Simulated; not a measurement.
# ZrTaO3: what a guessed cell relaxes into, part 2 of 2

Where does this trial cell of ZrTaO3 go when cell and atoms are let free?

DFT PBE, scalar-relativistic, plane waves, PAW. The steps go on from the part before.

### 5 Full relaxation

The end of the coarse run is made exact in the group found at a tolerance of 0.06 Å and reduced to its primitive cell.

input.yaml

```yaml
crystal:
  lattice:
    - [4.1110897685, 0.0, 0.0]
    - [0.0, 4.1110897685, 0.0]
    - [0.0, 0.0, 4.1110897685]
  atoms:
    - { symbol: Zr, position: [0.5, 0.5, 0.5] }
    - { symbol: Ta, position: [0.0, 0.0, 0.0], spin: 2.23 }
    - { symbol: O, position: [0.5, 0.5, 0.0] }
    - { symbol: O, position: [0.5, 0.0, 0.5] }
    - { symbol: O, position: [0.0, 0.5, 0.5] }
basis:
  ecutwfc: 420
kpoints:
  mp_grid: { grid: [10, 10, 10] }
hamiltonian:
  xc: pbe
scf:
  occupations: { method: gaussian, width: 0.1 }
output:
  forces: true
  stress: true
  eigenvalues: true
  populations: true
  write_density: true
  write_potential: true
  elf: true
  volumetric_format: npy
magnetization:
  spin_polarized: true
relax:
  adjacent_minimum: "off"
  f_tol: 0.01
  max_steps: 80
  cell: { stress_tol: 0.05 }
```

The run is started by

```
> dft run input.yaml --threads 1 --pin off --max-ram 2560MiB --backend cpu --events-out ev --progress --plain --runs-dir out
```

What it wrote, shortened:

```text
Warning: RAYON_NUM_THREADS=1 ignored (pool sized by the plan → 1); use --threads N
[...]
Pseudopotentials: kind: paw
Pseudopotential: Zr, paw, valence charge 12, recommended cutoff 420 eV (normal), Zr.paw
Pseudopotential: Ta, paw, valence charge 13, recommended cutoff 420 eV (normal), Ta.paw
Pseudopotential: O, paw, valence charge 6, recommended cutoff 420 eV (normal), O.paw
Functional definition: PBE
[...]
Crystal: 5 atoms, lattice volume = 69.482 Å³
Basis set: ecut = 420 eV, 1357 PW (Γ), exchange–correlation on 60×60×60 points (8 copies of the dense FFT grid, shifted against one another)
Bands: 28, of which v1, the nominal top of the filled ones, is band 22 counted from 1 (21 counted from 0)
Symmetry: 48 space group operations
Space group: Pm-3m (ITA 221), of the structure as read, at distance tolerance 4.1e-5 Å
[...]
--- Relaxed structure (2 steps of the walk, 2 accepted, 1 SCFs on fresh bases) ---
  F+E_penalty+E_count = -15818.06167276 eV   max|allowed force component| = 1.148e-29 eV/Å   (the final SCF, on the basis selected at the relaxed cell)
  cell:  # Å, volume = 69.5498 Å³
    - [4.112430079116256, -1.2839532962581572e-34, 0.0]
    - [-1.2839532962581572e-34, 4.112430079116256, -3.209883240645393e-35]
    - [0.0, -3.209883240645393e-35, 4.112430079116256]
  atoms:
    - { symbol: Zr, position: [0.5, 0.5, 0.5] }
    - { symbol: Ta, position: [3.6599365467067354e-38, 1.3114772625699135e-37, 8.387354586202934e-38] }
    - { symbol: O, position: [0.5, 0.5, -3.049947122255589e-38] }
    - { symbol: O, position: [0.5, -6.099894244511178e-39, 0.5] }
    - { symbol: O, position: [-2.439957697804471e-38, 0.5, 0.5] }
--- Löwdin populations: 5 sites ---
  site symbol       q [e]    m [muB]
     0     Zr     10.7766     0.1103
     1     Ta     11.9457     2.8223
     2      O      6.6955    -0.0020
     3      O      6.6955    -0.0020
     4      O      6.6955    -0.0020
  spilling = 0.004446 (of n_electrons = 43.000000)
```

Wall time 36 s (1 thread of AMD EPYC 7R43 (Zen 3), shared host); peak memory 0.55 GiB.

The steps of the relaxation:

```csv
step,E - E(step 1) (eV/cell),largest force component (eV/Å),pressure (GPa),volume (Å³)
1,0.0000,0.0000,0.12,69.48
2,0.0002,0.0000,-0.05,69.55
3,0.0000,0.0000,-0.04,69.55
```

Step 1 is the start. Step 3 repeats the geometry before it on a plane-wave basis chosen anew for that cell, so its energy need not be comparable with the rows above.

|  | before | after | change |
| --- | --- | --- | --- |
| a (Å) | 4.111 | 4.112 | 0.0 % |
| b (Å) | 4.111 | 4.112 | 0.0 % |
| c (Å) | 4.111 | 4.112 | 0.0 % |
| volume (Å³/atom) | 13.90 | 13.91 | +0.1 % |
| shortest distance (Å) | 2.056 | 2.056 | 0.0 % |
| space group (0.01 Å) | Pm-3m | Pm-3m | same |

Forces and stress were held to the start's 48 operations: a distortion of lower symmetry was not tested.

Per atom:

```tsv
atom	moment in the atom's sphere (μB)	Löwdin electrons
Zr1	0.03	10.78
Ta2	2.02	11.95
O3	0.00	6.70
O4	0.00	6.70
O5	0.00	6.70
```

The Löwdin counts miss 0.19 of the 43 electrons, which the atomic orbitals do not span, so they are no charges.

Density in a lattice plane of the grid's cell (edges 4.11 and 4.11 Å, at 0.500 of the third edge), which holds Zr and O.

Values in e/Å³, 12 rows by 12 columns:
```
0.06 0.07 0.09 0.23 0.82 3.16 5.01 3.16 0.82 0.23 0.09 0.07
0.10 0.09 0.09 0.16 0.40 1.06 1.54 1.06 0.40 0.16 0.09 0.09
0.28 0.23 0.16 0.14 0.26 0.58 0.77 0.58 0.26 0.14 0.16 0.23
1.16 0.82 0.40 0.26 0.58 1.65 2.27 1.65 0.58 0.26 0.40 0.82
4.87 3.16 1.06 0.58 1.65 3.69 4.02 3.69 1.65 0.58 1.06 3.16
7.23 5.01 1.54 0.77 2.27 4.02 3.28 4.02 2.27 0.77 1.54 5.01
4.87 3.16 1.06 0.58 1.65 3.69 4.02 3.69 1.65 0.58 1.06 3.16
1.16 0.82 0.40 0.26 0.58 1.65 2.27 1.65 0.58 0.26 0.40 0.82
0.28 0.23 0.16 0.14 0.26 0.58 0.77 0.58 0.26 0.14 0.16 0.23
0.10 0.09 0.09 0.16 0.40 1.06 1.54 1.06 0.40 0.16 0.09 0.09
0.06 0.07 0.09 0.23 0.82 3.16 5.01 3.16 0.82 0.23 0.09 0.07
0.06 0.06 0.10 0.28 1.16 4.87 7.23 4.87 1.16 0.28 0.10 0.06
```
Columns run along the first of these edges and rows up along the second, over one cell in 12 and 12 even steps from the bottom left corner. Atoms in the plane (fractional): Zr at (0.50, 0.50), O at (0.50, 1.00), O at (1.00, 0.50).

ELF in the same plane.

Values, 12 rows by 12 columns:
```
0.10 0.08 0.11 0.38 0.76 0.79 0.72 0.79 0.76 0.38 0.11 0.08
0.14 0.11 0.08 0.18 0.50 0.69 0.73 0.69 0.50 0.18 0.08 0.11
0.46 0.38 0.18 0.07 0.11 0.21 0.26 0.21 0.11 0.07 0.18 0.38
0.78 0.76 0.50 0.11 0.31 0.69 0.76 0.69 0.31 0.11 0.50 0.76
0.65 0.79 0.69 0.21 0.69 0.76 0.58 0.76 0.69 0.21 0.69 0.79
0.34 0.72 0.73 0.26 0.76 0.58 0.13 0.58 0.76 0.26 0.73 0.72
0.65 0.79 0.69 0.21 0.69 0.76 0.58 0.76 0.69 0.21 0.69 0.79
0.78 0.76 0.50 0.11 0.31 0.69 0.76 0.69 0.31 0.11 0.50 0.76
0.46 0.38 0.18 0.07 0.11 0.21 0.26 0.21 0.11 0.07 0.18 0.38
0.14 0.11 0.08 0.18 0.50 0.69 0.73 0.69 0.50 0.18 0.08 0.11
0.10 0.08 0.11 0.38 0.76 0.79 0.72 0.79 0.76 0.38 0.11 0.08
0.11 0.10 0.14 0.46 0.78 0.65 0.34 0.65 0.78 0.46 0.14 0.10
```
Columns run along the first of these edges and rows up along the second, over one cell in 12 and 12 even steps from the bottom left corner. Atoms in the plane (fractional): Zr at (0.50, 0.50), O at (0.50, 1.00), O at (1.00, 0.50).

Both are smooth fields of the valence electrons: close to the nuclei they are not physical.

Spin density (up less down) in a lattice plane of the grid's cell (edges 4.11 and 4.11 Å, at 0.500 of the third edge), which holds Zr and O.

Values in e/Å³, 12 rows by 12 columns:
```
 0.02  0.02  0.01  0.00 -0.01  0.00  0.03  0.00 -0.01  0.00  0.01  0.02
 0.01  0.01  0.01  0.00  0.00  0.00  0.01  0.00  0.00  0.00  0.01  0.01
 0.00  0.00  0.00  0.00  0.00  0.00  0.00  0.00  0.00  0.00  0.00  0.00
-0.01 -0.01  0.00  0.00  0.01  0.01  0.00  0.01  0.01  0.00  0.00 -0.01
-0.01  0.00  0.00  0.00  0.01  0.01  0.01  0.01  0.01  0.00  0.00  0.00
 0.01  0.03  0.01  0.00  0.00  0.01  0.01  0.01  0.00  0.00  0.01  0.03
-0.01  0.00  0.00  0.00  0.01  0.01  0.01  0.01  0.01  0.00  0.00  0.00
-0.01 -0.01  0.00  0.00  0.01  0.01  0.00  0.01  0.01  0.00  0.00 -0.01
 0.00  0.00  0.00  0.00  0.00  0.00  0.00  0.00  0.00  0.00  0.00  0.00
 0.01  0.01  0.01  0.00  0.00  0.00  0.01  0.00  0.00  0.00  0.01  0.01
 0.02  0.02  0.01  0.00 -0.01  0.00  0.03  0.00 -0.01  0.00  0.01  0.02
 0.03  0.02  0.01  0.00 -0.01 -0.01  0.01 -0.01 -0.01  0.00  0.01  0.02
```
Columns run along the first of these edges and rows up along the second, over one cell in 12 and 12 even steps from the bottom left corner. Atoms in the plane (fractional): Zr at (0.50, 0.50), O at (0.50, 1.00), O at (1.00, 0.50).

The highest ELF values outside the cores: 0.85 in the shell around O, 0.6 Å from O.

### 6 Summary of results

The summary covers parts 1 to 2. Changes of volume or cell count from the first structure of part 1.

```
                                                              quantity                                                                      value
                                symmetry at the end (tolerance 0.05 Å)                                                space group Pm-3m (No. 221)
                                                     conventional cell  a = 4.112 Å, b = 4.112 Å, c = 4.112 Å, α = 90.00°, β = 90.00°, γ = 90.00°
                                                                volume                                                              13.91 Å³/atom
energy over the elements (uncorrected; H, N, O, F and Cl as molecules)                                                              -1.41 eV/atom
                                                       gap on the mesh                                                               none (metal)
                                                          total moment                                                               2.96 μB/cell
```

The space group Pm-3m (No. 221) is kept, and the volume per atom grows by 41.2 % from the first guess. A negative formation energy is needed for stability but isn't enough; other structures and compounds were not set against it here. No finished test with a distortion of lower symmetry is shown, so the end may be a saddle point. Spin-orbit coupling is left out for Ta. An odd count of electrons in a cell without spin polarisation forces a partly filled band, so those cells are metals by count; spin or a larger cell could change that. Other magnetic orders were not searched.
